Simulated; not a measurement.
# Co: response to strain

Aim: deform Co (zz strain of -1 %) and compute stress, forces and field gradients with LAPW, PAW and all-electron datasets made for the crystal.

Computed with an electronic-structure code (DFT PBE, scalar-relativistic, unless a step's input says otherwise).

### 1 The starting structure

The structure is hexagonal, space group P6_3/mmc (No. 194). Conventional cell: a = 2.519 Å, b = 2.519 Å, c = 4.091 Å, α = 90.00°, β = 90.00°, γ = 120.00°. Around Co (site symmetry -6m2) lie 12 Co at 2.51 to 2.52 Å.

As a file:

```
CELL_PARAMETERS angstrom
2.51900 0.00000 0.00000
-1.25950 2.18152 0.00000
0.00000 0.00000 4.09100
ATOMIC_POSITIONS crystal
Co 0.33333 0.66667 0.25000
Co 0.66667 0.33333 0.75000
```

Atoms are numbered in the order of the input: Co1, Co2.

### 2 After the deformation

Space group P6_3/mmc before, P6_3/mmc after.

### 3 Full-potential LAPW

File input.yaml:

```yaml
crystal:
  lattice:
    - [2.5190008694, 0.0, 0.0]
    - [-1.2595004347, 2.1815187451, 0.0]
    - [0.0, 0.0, 4.05009]
  atoms:
    - { symbol: Co, position: [0.3333333333, 0.6666666667, 0.25], spin: 2.0 }
    - { symbol: Co, position: [0.6666666667, 0.3333333333, 0.75], spin: 2.0 }
magnetization:
  spin_polarized: true
kpoints:
  mp_grid: { grid: [19, 19, 10] }
  band_path:
    path:
      - [0.0, 0.0, 0.0]
      - [0.5, 0.0, 0.0]
      - [0.3333333333, 0.3333333333, 0.0]
      - [0.0, 0.0, 0.0]
      - [0.0, 0.0, 0.5]
      - [0.5, 0.0, 0.5]
      - [0.3333333333, 0.3333333333, 0.5]
      - [0.0, 0.0, 0.5]
      - [0.5, 0.0, 0.5]
    npoints: 5
scf:
  occupations: { method: fermi_dirac, width: 0.05 }
hamiltonian:
  xc: pbe
  pseudopotentials: { kind: all_electron, lapw: { basis_error: 0.0005 } }
output:
  forces: true
  stress: true
  eigenvalues: true
```

Started as:

```console
dft run input.yaml --threads 1 --pin off --max-ram 3072MiB --backend cpu --events-out ev --progress --plain --runs-dir out
```

The program printed, cut to the lines that bear on the results:

```text
LAPW: plane waves up to 9.317 Å⁻¹, error target 5.0e-4 eV per atom; small_component_spin mean_spin; Co in spheres of 1.247 Å, 17 of its electrons in bands, Dirac shells []
[...]
Pseudopotentials: kind: all_electron
Pseudopotential: Co, LAPW, valence charge 17, Koelling and Harmon's equation, gaussian nucleus
Functional definition: PBE
[...]
Crystal: 2 atoms, lattice volume = 22.256 Å³
Basis set: ecut = 330.7432098883336 eV, 313 PW (Γ), exchange–correlation at level 2
Bands: 23, of which v1, the nominal top of the filled ones, is band 17 counted from 1 (16 counted from 0)
Symmetry: 24 space group operations
Space group: P63/mmc (ITA 194), of the structure as read, at distance tolerance 2.8e-5 Å
Magnetic group: BNS 194.263 (UNI 1493), of the structure as read, at distance tolerance 2.8e-5 Å
k-points: 240 of 3610
[...]
Starting moments: Σ|m| = 4 μB on 2 of 2 sites
[...]
SCF iter   1: F=—  HF=-75835.033495 eV  |F-HF|=—  |Δ(HF+E_count)|=         —  Δρ=1.62e-2 (↑1.58e-2 ↓1.62e-2)  dr2=9.63e-3  dr2_m=4.86e-2  M=3.316 μB ∫|m|=3.458 μB  β_m=0.30  ethr=2.81e-5  ⟨swp⟩=3.4  Hψ=85473  notcnv=0
[...]
SCF iter   8: F=-75835.159866 eV  HF=-75835.159866 eV  |F-HF|=5.82e-11  |Δ(HF+E_count)|=   8.31e-9  Δρ=3.80e-7 (↑3.80e-7 ↓3.47e-7)  dr2=8.57e-12  dr2_m=2.36e-11  M=3.268 μB ∫|m|=3.616 μB  ethr=1.38e-12 (applied; sched 1.15e-12)  ⟨swp⟩=3.1  Hψ=35047  notcnv=0
[...]
NSCF: frozen V_eff on 41 k-points
SCF converged after 8 iterations
Magnetization: 3.2684 μB (18.6342 up, 15.3658 down)
Absolute magnetization: 3.6164 μB (∫|ρ↑−ρ↓|)
Spin contamination: 0.0602 ħ² per cell (⟨S²⟩ above its minimum at these occupations)
Per-site moments (μB) at R_I (Å): [(1.6916628365744444, 1.2465882299465412), (1.6916628365744444, 1.2465882299465412)]
Free energy (F): -75835.159866 eV
[...]
E sigma→0 (E₀):  -75835.152531 eV
Entropy (-TS):   -0.014669 eV (-7.334 meV/atom)
Fermi energy:    18.516015 eV
[...]
--- Forces (eV/Å), atoms counted from 1 ---
  atom   1  Co    -0.00000000     0.00000000     0.00000000
  atom   2  Co    -0.00000000    -0.00000000     0.00000000
[...]
--- Stress (GPa, compression-positive) ---
       -5.373309      -0.000000       0.000000
       -0.000000      -5.373309       0.000000
        0.000000       0.000000      -4.033951
  P = ⅓ Tr σ = -4.9269 GPa (-49.269 kbar)
--- Band table (eV; the first three rows and the last of 480) ---
  k-point 0 ↑: bands = ["-77.5462", "-77.4943", "-40.9326", "-40.6803", "-40.6803", "-40.6350", "-40.6350", "-40.6282", "9.6496", "13.4501", "15.9367", "15.9367", "15.9483", "16.2447", "16.2447", "16.5581", "16.5581", "17.6476", "17.6476", "18.4212", "24.6744", "39.9879", "42.2841"]
[...]
```

Run time: 77 s. Hardware: 1 thread of Intel Xeon Platinum 8488C (Sapphire Rapids), shared host; peak memory 1 GiB.

Read from it: pressure -4.93 GPa; no gap; spin moments Co1 1.69 μB.

### 4 Frozen-core PAW

File input.yaml:

```yaml
crystal:
  lattice:
    - [2.5190008694, 0.0, 0.0]
    - [-1.2595004347, 2.1815187451, 0.0]
    - [0.0, 0.0, 4.05009]
  atoms:
    - { symbol: Co, position: [0.3333333333, 0.6666666667, 0.25], spin: 2.0 }
    - { symbol: Co, position: [0.6666666667, 0.3333333333, 0.75], spin: 2.0 }
magnetization:
  spin_polarized: true
kpoints:
  mp_grid: { grid: [19, 19, 10] }
scf:
  occupations: { method: fermi_dirac, width: 0.05 }
hamiltonian:
  xc: pbe
  pseudopotentials: { kind: paw }
output:
  forces: true
  stress: true
  eigenvalues: true
  efg: { contact_densities: true }
  write_density: true
  write_potential: true
  elf: true
  volumetric_format: npy
```

Started as:

```console
dft run input.yaml --threads 1 --pin off --max-ram 3072MiB --backend cpu --events-out ev --progress --plain --runs-dir out
```

The program printed:

```text
Engine: dft
Pseudopotentials: kind: paw
Pseudopotential: Co, paw, valence charge 17, recommended cutoff 420 eV (normal)
Functional definition: PBE
  parameter kappa = 0.804
  parameter beta = 0.06672455060314922
  exchange = pbe_x(kappa = kappa, mu = beta*pi^2/3)
  correlation = pbe_c(beta = beta)
Crystal: 2 atoms, lattice volume = 22.256 Å³
Basis set: ecut = 420 eV, 415 PW (Γ), exchange–correlation on 36×36×60 points (8 copies of the dense FFT grid, shifted against one another)
Bands: 23, of which v1, the nominal top of the filled ones, is band 17 counted from 1 (16 counted from 0)
Symmetry: 24 space group operations
Space group: P63/mmc (ITA 194), of the structure as read, at distance tolerance 2.8e-5 Å
Magnetic group: BNS 194.263 (UNI 1493), of the structure as read, at distance tolerance 2.8e-5 Å
k-points: 240 of 3610
Non-local potential: Co, projectors of the file, l = 0: 3, l = 1: 2, l = 2: 3, l = 3: 1
PAW form: soft (Blöchl's): semilocal exchange-correlation on the pseudo side does not see the compensation charge
PAW one-centre angular grid: Co, 590 points (default); XC on 64 Gauss nodes
Initial density: superposition of atomic densities (chi_scale 0.1, normalization cell)
Starting moments: Σ|m| = 4 μB on 2 of 2 sites
Initial wavefunctions: pseudopotential atomic-orbital guess
Functional: x = pbe(κ = 0.804, μ = 0.2195149727645171), c = pbe(β = 0.06672455060314922)
SCF iter   1: F=—  HF=-10251.686527 eV  |F-HF|=—  |Δ(HF+E_count)|=         —  Δρ=7.74e-2 (↑5.36e-2 ↓7.74e-2)  dr2=2.15e0  dr2_m=5.81e-2  M=3.485 μB ∫|m|=3.642 μB  β_m=0.30  ethr=3.10e-3  ⟨swp⟩=5.5  Hψ=41756  notcnv=0
Mixer restart at iter 1: flushing history
preconditioner: auto → none  [metal: Δε(μ)=0.003 eV  Ē_g=8.931 eV  σ=0.050 eV  W_gap=0.01  n_scr=8 (ndim 8)  ℏωp=33.4 eV  f_vac=0.000  D(μ)=1.63/eV (n_scr^D=22)  sad-step TF]
SCF iter   2: F=—  HF=-10251.037912 eV  |F-HF|=—  |Δ(HF+E_count)|=   6.49e-1  Δρ=2.82e-2 (↑1.13e-2 ↓2.82e-2)  dr2=1.43e-1  dr2_m=5.22e-2  M=3.479 μB ∫|m|=3.686 μB  β_m=0.35  ethr=3.10e-3  ⟨swp⟩=2.6  Hψ=20423  notcnv=0  defer=264
SCF iter   3: F=—  HF=-10251.552513 eV  |F-HF|=—  |Δ(HF+E_count)|=   5.15e-1  Δρ=1.62e-2 (↑1.62e-2 ↓7.25e-3)  dr2=1.84e-2  dr2_m=1.95e-2  M=3.427 μB ∫|m|=3.680 μB  β_m=0.54  ethr=4.20e-4  ⟨swp⟩=2.2  Hψ=15438  notcnv=0  defer=264
SCF iter   4: F=—  HF=-10252.091860 eV  |F-HF|=—  |Δ(HF+E_count)|=   5.39e-1  Δρ=1.47e-2 (↑1.47e-2 ↓1.11e-2)  dr2=7.64e-2  dr2_m=3.17e-3  M=3.358 μB ∫|m|=3.652 μB  β_m=0.77  ethr=5.41e-5  ⟨swp⟩=2.1  Hψ=20304  notcnv=0  defer=264
SCF iter   5: F=—  HF=-10252.290508 eV  |F-HF|=—  |Δ(HF+E_count)|=   1.99e-1  Δρ=2.10e-3 (↑2.10e-3 ↓2.08e-3)  dr2=1.91e-3  dr2_m=2.64e-4  M=3.290 μB ∫|m|=3.617 μB  β_m=0.89  ethr=5.41e-5  ⟨swp⟩=2.1  Hψ=22035  notcnv=0  defer=256
SCF iter   6: F=—  HF=-10252.302064 eV  |F-HF|=—  |Δ(HF+E_count)|=   1.16e-2  Δρ=1.59e-4 (↑1.59e-4 ↓1.55e-4)  dr2=3.68e-6  dr2_m=2.54e-6  M=3.269 μB ∫|m|=3.612 μB  β_m=0.88  ethr=5.62e-6  ⟨swp⟩=2.3  Hψ=23871  notcnv=0  defer=178
SCF iter   7: F=—  HF=-10252.302099 eV  |F-HF|=—  |Δ(HF+E_count)|=   3.46e-5  Δρ=5.37e-5 (↑3.71e-5 ↓5.37e-5)  dr2=9.27e-7  dr2_m=4.38e-8  M=3.268 μB ∫|m|=3.612 μB  β_m=0.84  ethr=1.08e-8  ⟨swp⟩=2.5  Hψ=18740  notcnv=0  defer=177
SCF iter   8: F=—  HF=-10252.302099 eV  |F-HF|=—  |Δ(HF+E_count)|=   1.99e-7  Δρ=2.08e-5 (↑8.72e-6 ↓2.08e-5)  dr2=1.20e-7  dr2_m=8.81e-9  M=3.267 μB ∫|m|=3.612 μB  β_m=0.92  ethr=2.73e-9  ⟨swp⟩=1.7  Hψ=13138  notcnv=0  defer=177
SCF iter   9: F=—  HF=-10252.302099 eV  |F-HF|=—  |Δ(HF+E_count)|=   7.09e-8  Δρ=7.14e-6 (↑2.31e-6 ↓7.14e-6)  dr2=1.08e-8  dr2_m=1.23e-9  M=3.267 μB ∫|m|=3.612 μB  β_m=0.96  ethr=3.53e-10  ⟨swp⟩=2.1  Hψ=14701  notcnv=0  defer=177
SCF iter  10: F=-10252.302099 eV  HF=-10252.302099 eV  |F-HF|=9.77e-10  |Δ(HF+E_count)|=  6.37e-10  Δρ=1.80e-6 (↑1.07e-6 ↓1.80e-6)  dr2=9.90e-10  dr2_m=3.29e-11  M=3.267 μB ∫|m|=3.612 μB  ethr=3.17e-11  ⟨swp⟩=6.1  Hψ=58648  notcnv=0
SCF 1 converged in 10 iterations: F = -10252.302099 eV  dr2 = 9.90e-10
SCF converged after 10 iterations
Magnetization: 3.2675 μB (18.6337 up, 15.3663 down)
Absolute magnetization: 3.6132 μB (∫|ρ↑−ρ↓|, with the PAW one-centre terms)
Spin contamination: 0.0600 ħ² per cell (⟨S²⟩ above its minimum at these occupations)
Per-site moments (μB) at R_I (Å): [(1.7130867759350235, 1.0284353050307784), (1.7130867759350235, 1.0284353050307784)]
Free energy (F): -10252.302099 eV
Harris-Foulkes:  -10252.302099 eV  (|F-HF|=9.77e-10)
Internal energy: -10252.287443 eV  (E = F + TS)
E sigma→0 (E₀):  -10252.294771 eV
Entropy (-TS):   -0.014656 eV (-7.328 meV/atom)
Fermi energy:    18.135251 eV
--- Per-component energies (eV) ---
  E_band       = -505.795468
  E_kinetic    = 905.720570
  E_local      = -5737.438838  (includes V_loc(G=0)·N_el)
  E_nonlocal   = 908.435982
  E_hartree    = 2401.930584
  E_xc         = -317.452505
  E_vxc        = -409.610732  (∫ρ·V_xc dr)
  E_paw        = -3030.200289  (= ΣΔE_a)
  E_vpaw       = -976.760664  (= ΣTr[D̂ρ^β])
  E_aug_tail   = 0.000165  (compensation charges beyond the density's cutoff)
  E_ewald      = -5383.283111
  E_smearing   = -0.014656  (= −TS)
  E_closure    = -0.000000  (closes the sum)
  Σ components = -10252.302099   (vs F -10252.302099, Δ=0.00e0)
--- Forces (eV/Å), atoms counted from 1 ---
  atom   1  Co    -0.00000000     0.00000000     0.00000000
  atom   2  Co     0.00000000    -0.00000000     0.00000000
  max |Σ_I F_I| component: 2.31e-18 eV/Å
--- Stress (GPa, compression-positive) ---
       -5.284650      -0.000000       0.000000
       -0.000000      -5.284650       0.000000
        0.000000       0.000000      -3.949228
  P = ⅓ Tr σ = -4.8395 GPa (-48.395 kbar)
--- PAW observables at the nuclei: V_zz in 10²¹ V/m², potentials from the cell's mean, atoms counted from 1 ---
  atom   1  Co V_zz =    -0.404243   η = 0.0000   by run symmetry: allowed
            electrostatic potential = -3392.354063 V   contact ρ = 114695.176559 e/Å³   contact ρ_s (e/Å³): all electrons -3.394529, valence +1.090758
  atom   2  Co V_zz =    -0.404243   η = 0.0000   by run symmetry: allowed
            electrostatic potential = -3392.354063 V   contact ρ = 114695.176559 e/Å³   contact ρ_s (e/Å³): all electrons -3.394529, valence +1.090758
--- Band table (eV; the first three rows and the last of 480) ---
  k-point 0 ↑: bands = ["-77.9278", "-77.8755", "-41.3128", "-41.0592", "-41.0592", "-41.0137", "-41.0137", "-41.0071", "9.2604", "13.0692", "15.5561", "15.5561", "15.5674", "15.8648", "15.8648", "16.1789", "16.1789", "17.2705", "17.2705", "18.0365", "24.2908", "39.6195", "41.7306"]
  k-point 1 ↑: bands = ["-77.9267", "-77.8768", "-41.3054", "-41.0581", "-41.0581", "-41.0149", "-41.0149", "-41.0147", "9.3605", "13.0487", "15.5259", "15.5259", "15.5412", "15.8366", "15.8366", "16.2446", "16.2446", "17.2660", "17.2660", "17.6205", "24.9045", "39.5932", "41.8198"]
  k-point 2 ↑: bands = ["-77.9229", "-77.8805", "-41.2840", "-41.0549", "-41.0549", "-41.0367", "-41.0181", "-41.0181", "9.6568", "12.9570", "15.4690", "15.4707", "15.4707", "15.7616", "15.7616", "16.4025", "16.4025", "16.7428", "17.2458", "17.2458", "26.4018", "39.3847", "40.5025"]
  k-point 239 ↓: bands = ["-75.7727", "-75.7727", "-39.2185", "-39.2185", "-39.1426", "-39.1426", "-39.0154", "-39.0154", "15.4569", "15.4569", "15.8324", "15.8324", "16.4362", "16.4362", "17.9975", "17.9975", "19.2257", "19.2257", "23.9460", "23.9460", "26.1721", "26.1721", "28.1016"]
```

Run time: 15 s. Hardware: 1 thread of Intel Xeon Platinum 8488C (Sapphire Rapids), shared host; peak memory 0.53 GiB.

This run gives: pressure -4.84 GPa; no gap; spin moments Co1 1.71 μB; Vzz Co1 -0.40 (η = 0.00) (10²¹ V/m²).

Density in a lattice plane of the grid's cell (edges 2.52 and 4.05 Å, at 0.333 of the third edge), which holds Co.

Ten even steps from '0' (0.26 e/Å³) to '9' (44.17 e/Å³):
```
00000000000000
00000000000000
00000000122100
00000002476310
00000002699510
00000002476310
00000001222100
00000000000000
00000000000000
00000000000000
00000000000000
00000000000000
00000000000000
00000000000000
00000000000000
00000000000000
00000000000000
00000000000000
00000000000000
00000000000000
```
Columns run along the first of these edges and rows up along the second, over one cell in 14 and 20 even steps from the bottom left corner. Atoms in the plane (fractional): Co at (0.67, 0.75).

ELF in the same plane.

Ten even steps from '0' (0.15) to '9' (0.97):
```
01111000000000
01110001222100
00110013576520
00100025899841
00100036999852
00100025899741
00110013576520
01110001232100
01111000000000
11111110000001
00000111111111
00000011222210
00000001222110
00000001122100
00110000122100
00000000122100
00000001222110
00000011222210
00000111111111
11111110000001
```
Columns run along the first of these edges and rows up along the second, over one cell in 14 and 20 even steps from the bottom left corner. Atoms in the plane (fractional): Co at (0.67, 0.75).

Both are smooth fields of the valence electrons: close to the nuclei they are not physical.

Spin density (up less down) in a lattice plane of the grid's cell (edges 2.52 and 4.05 Å, at 0.333 of the third edge), which holds Co.

Ten even steps from '0' (-0.03 e/Å³) to '9' (5.79 e/Å³):
```
00000000000000
00000000000000
00000000122100
00000001466310
00000002699410
00000002476310
00000000122100
00000000000000
00000000000000
00000000000000
00000000000000
00000000000000
00000000000000
00000000000000
00000000000000
00000000000000
00000000000000
00000000000000
00000000000000
00000000000000
```
Columns run along the first of these edges and rows up along the second, over one cell in 14 and 20 even steps from the bottom left corner. Atoms in the plane (fractional): Co at (0.67, 0.75).

(Continued in part 2 of 2.)
